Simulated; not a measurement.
Molecular dynamics of HBr

input.yaml

```yaml
accuracy: low
crystal:
  lattice:
    - [7.916289, 0.0, 0.0]
    - [0.0, 6.063, 0.0]
    - [0.0, 0.0, 22.89422]
  atoms:
    - { symbol: H, position: [0.0, 0.0, 0.04367913] }
    - { symbol: Br, position: [0.13831382, 0.0, 0.08504215] }
    - { symbol: H, position: [0.63310246, 0.5, 0.08605531] }
    - { symbol: Br, position: [0.5, 0.5, 0.04367913] }
    - { symbol: H, position: [0.13310246, 0.5, 0.08605531] }
    - { symbol: Br, position: [0.0, 0.5, 0.04367913] }
    - { symbol: H, position: [0.5, 0.0, 0.04367913] }
    - { symbol: Br, position: [0.63831382, 0.0, 0.08504215] }
    - { symbol: H, position: [0.44405137, 0.0, 0.24853621] }
    - { symbol: Br, position: [0.82415588, 0.0, 0.29550851] }
    - { symbol: H, position: [0.16180244, 0.5, 0.25893143] }
    - { symbol: Br, position: [1.05979625, 0.5, 0.2069616] }
    - { symbol: H, position: [0.66180244, 0.5, 0.25893143] }
    - { symbol: Br, position: [0.55979625, 0.5, 0.2069616] }
    - { symbol: H, position: [0.94405137, 0.0, 0.24853621] }
    - { symbol: Br, position: [0.32415588, 0.0, 0.29550851] }
    - { symbol: H, position: [1.08188845, 0.0, 0.42702043] }
    - { symbol: Br, position: [0.20629557, 0.0, 0.47257031] }
    - { symbol: H, position: [0.66944402, 0.5, 0.42290444] }
    - { symbol: Br, position: [0.54699514, 0.5, 0.37678408] }
    - { symbol: H, position: [0.16944402, 0.5, 0.42290444] }
    - { symbol: Br, position: [1.04699514, 0.5, 0.37678408] }
    - { symbol: H, position: [0.58188845, 0.0, 0.42702043] }
    - { symbol: Br, position: [0.70629557, 0.0, 0.47257031] }
basis:
  ecutwfc: 420.0
kpoints:
  mp_grid: { grid: [1, 2, 1] }
hamiltonian:
  xc: pbesol
scf:
  occupations: { method: fermi_dirac, width: 0.02 }
  lower_state_search: "off"
md:
  timestep: 0.5
  n_steps: 60
  ensemble: nvt_nose_hoover
  temperature: 500.0
  initial_velocities: maxwell_boltzmann
  seed: 223029
  nose_hoover: { tau: 100.0, chain_length: 3 }
  constraints: [{ sites: [0, 3, 5, 6] }]
```

Launched with:

```bash
$ dft run input.yaml --threads 1 --pin off --max-ram 3072MiB --backend cpu --events-out ev --progress --plain --runs-dir out
```

It starts from a relaxed structure.

Output, in part (one step line in 3):

```
md step     0: t =     0.00 fs  T =   500.0 K  F+E_penalty+E_count = -33028.47524934 eV  E_kin = 1.292600 eV  conserved = -33027.18264935 eV  (8 SCF iters)
md step     3: t =     1.50 fs  T =   482.0 K  F+E_penalty+E_count = -33028.42790793 eV  E_kin = 1.245940 eV  conserved = -33027.18196954 eV  (6 SCF iters)
md step     6: t =     3.00 fs  T =   454.8 K  F+E_penalty+E_count = -33028.35707424 eV  E_kin = 1.175847 eV  conserved = -33027.18125173 eV  (3 SCF iters)
md step     9: t =     4.50 fs  T =   454.4 K  F+E_penalty+E_count = -33028.35606780 eV  E_kin = 1.174804 eV  conserved = -33027.18135470 eV  (2 SCF iters)
md step    12: t =     6.00 fs  T =   476.1 K  F+E_penalty+E_count = -33028.41268578 eV  E_kin = 1.230765 eV  conserved = -33027.18212703 eV  (3 SCF iters)
md step    15: t =     7.50 fs  T =   481.8 K  F+E_penalty+E_count = -33028.42794628 eV  E_kin = 1.245675 eV  conserved = -33027.18262617 eV  (3 SCF iters)
md step    18: t =     9.00 fs  T =   452.0 K  F+E_penalty+E_count = -33028.34977356 eV  E_kin = 1.168555 eV  conserved = -33027.18174031 eV  (3 SCF iters)
md step    21: t =    10.50 fs  T =   429.7 K  F+E_penalty+E_count = -33028.29103909 eV  E_kin = 1.110793 eV  conserved = -33027.18097318 eV  (3 SCF iters)
md step    24: t =    12.00 fs  T =   446.5 K  F+E_penalty+E_count = -33028.33531994 eV  E_kin = 1.154214 eV  conserved = -33027.18210546 eV  (2 SCF iters)
md step    27: t =    13.50 fs  T =   453.8 K  F+E_penalty+E_count = -33028.35443044 eV  E_kin = 1.173182 eV  conserved = -33027.18258932 eV  (3 SCF iters)
md step    30: t =    15.00 fs  T =   424.9 K  F+E_penalty+E_count = -33028.27858374 eV  E_kin = 1.098487 eV  conserved = -33027.18182116 eV  (6 SCF iters)
md step    33: t =    16.50 fs  T =   393.8 K  F+E_penalty+E_count = -33028.19711674 eV  E_kin = 1.018102 eV  conserved = -33027.18116492 eV  (3 SCF iters)
md step    36: t =    18.00 fs  T =   393.3 K  F+E_penalty+E_count = -33028.19538324 eV  E_kin = 1.016663 eV  conserved = -33027.18137574 eV  (2 SCF iters)
md step    39: t =    19.50 fs  T =   413.0 K  F+E_penalty+E_count = -33028.24651202 eV  E_kin = 1.067585 eV  conserved = -33027.18220179 eV  (3 SCF iters)
md step    42: t =    21.00 fs  T =   413.0 K  F+E_penalty+E_count = -33028.24637632 eV  E_kin = 1.067815 eV  conserved = -33027.18256390 eV  (3 SCF iters)
md step    45: t =    22.50 fs  T =   381.4 K  F+E_penalty+E_count = -33028.16267124 eV  E_kin = 0.985967 eV  conserved = -33027.18148854 eV  (3 SCF iters)
md step    48: t =    24.00 fs  T =   368.5 K  F+E_penalty+E_count = -33028.12791098 eV  E_kin = 0.952521 eV  conserved = -33027.18100758 eV  (3 SCF iters)
md step    51: t =    25.50 fs  T =   394.2 K  F+E_penalty+E_count = -33028.19466468 eV  E_kin = 1.019001 eV  conserved = -33027.18225098 eV  (3 SCF iters)
md step    54: t =    27.00 fs  T =   404.3 K  F+E_penalty+E_count = -33028.21996672 eV  E_kin = 1.045180 eV  conserved = -33027.18250412 eV  (3 SCF iters)
md step    57: t =    28.50 fs  T =   381.8 K  F+E_penalty+E_count = -33028.15975862 eV  E_kin = 0.987001 eV  conserved = -33027.18167848 eV  (3 SCF iters)
md step    60: t =    30.00 fs  T =   364.1 K  F+E_penalty+E_count = -33028.11229076 eV  E_kin = 0.941330 eV  conserved = -33027.18112092 eV  (6 SCF iters)
```

All steps were run. The conserved energy stayed within 0.073 meV per atom of its start (net change 0.064 meV per atom), so the integration is sound. The mean temperature of the second half is 21 % below the set value. A run of 0.03 ps of so small a system gives no equilibrium averages. Limits of this set-up: coarse k mesh, thin slab, slab without dipole correction, low accuracy level.

Mean squared displacements from the first frame to the last: H 0.38 Å², Br 0.01 Å².

Last frame:

```xyz
24
Lattice="7.9163 0.0000 0.0000 0.0000 6.0630 0.0000 0.0000 0.0000 22.8942" Properties=species:S:1:pos:R:3
H 0.000 0.000 1.000
Br 1.074 -0.043 1.967
H 4.426 3.687 2.184
Br 3.958 3.031 1.000
H 1.252 3.027 1.856
Br 0.000 3.031 1.000
H 3.958 0.000 1.000
Br 5.069 0.043 1.988
H 3.893 0.045 6.456
Br 6.623 0.015 6.843
H 1.208 3.151 5.970
Br 8.460 3.118 4.724
H 5.539 2.631 5.418
Br 4.333 2.935 4.651
H 7.953 -0.112 6.249
Br 2.557 -0.211 6.876
H 8.798 -0.443 9.744
Br 1.731 0.027 10.794
H 5.496 3.031 9.532
Br 4.384 3.107 8.609
H 1.300 2.728 9.593
Br 8.253 3.141 8.610
H 5.535 0.741 9.484
Br 5.544 0.075 10.787
```

Time of the run: 4.8 min on 1 thread of Arm Neoverse V2, on a shared host, peak memory 1.1 GiB.
